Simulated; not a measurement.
Crystal: TaNbCN.

```
CELL_PARAMETERS angstrom
1.58245 0.91363 5.19178
-1.58245 0.91363 5.19178
0.00000 -1.82726 5.19178
ATOMIC_POSITIONS crystal
Ta 0.25590 0.25590 0.25590
Nb 0.74245 0.74245 0.74245
N 0.50393 0.50393 0.50393
C 0.99772 0.99772 0.99772
```

The cell comes from a database or a generator and needn't be the stable form of this composition.

* Program: an electronic-structure code
* Task: relaxation of cell and atoms
* Functional: PBEsol
* Potentials or basis: built-in PAW
* Cutoff: 420 eV (not typed: the program's choice for these potentials)
* k mesh: 10 × 10 × 10
* Occupations: fermi-dirac, width 0.05 eV
* Spin: no spin polarisation

At the start: volume 11.26 Å³/atom.

Q: Where does the relaxation end?

A: It ends after 10 steps and the volume is 10.83 Å³/atom (-3.8 %); space group R3m (No. 160, to 0.05 Å).

The path:
```tsv
step	energy change (eV)	largest force (eV/Å)	volume (Å³)
1	0.0000	0.1982	45.04
2	-0.0516	0.0715	42.41
3	-0.0692	0.0655	43.37
4	-0.0695	0.0315	43.33
5	-0.0696	0.0157	43.32
6	-0.0696	0.0098	43.32
7	-0.0696	0.0030	43.32
8	-0.0664	0.0030	43.32
9	-0.0664	0.0003	43.31
10	-0.0664	0.0001	43.31
```

Final structure:
```cif
data_structure
_symmetry_space_group_name_H-M 'P 1'
_symmetry_Int_Tables_number 1
_cell_length_a 5.4216
_cell_length_b 5.4216
_cell_length_c 5.4216
_cell_angle_alpha 33.529
_cell_angle_beta 33.529
_cell_angle_gamma 33.529
_cell_volume 43.31
loop_
_atom_site_label
_atom_site_type_symbol
_atom_site_fract_x
_atom_site_fract_y
_atom_site_fract_z
_atom_site_occupancy
Ta1 Ta 0.25538 0.25538 0.25538 1
Nb1 Nb 0.74357 0.74357 0.74357 1
N1 N 0.50246 0.50246 0.50246 1
C1 C 0.99858 0.99858 0.99858 1
```

Caveat: the plane-wave basis is chosen anew once the cell has moved, so the energies of steps on either side of that aren't comparable; the pressure holds a Pulay correction of +0.4 GPa for the finite cutoff; the PAW data sets come from PBE, with cores solved anew for the run's functional, which leaves a small shift of forces and pressure.

Timing: the PBEsol cell relaxation behind this (4 atoms in its input) needed 32 s of wall time on 2 threads of Intel Xeon 6975P-C (Granite Rapids), with a peak memory of 0.49 GiB. Launch command: `dft run input.yaml --threads 2 --pin off --max-ram 5632MiB --backend cpu --events-out ev --progress --plain --runs-dir out`. The host was shared, and the program was a development build.
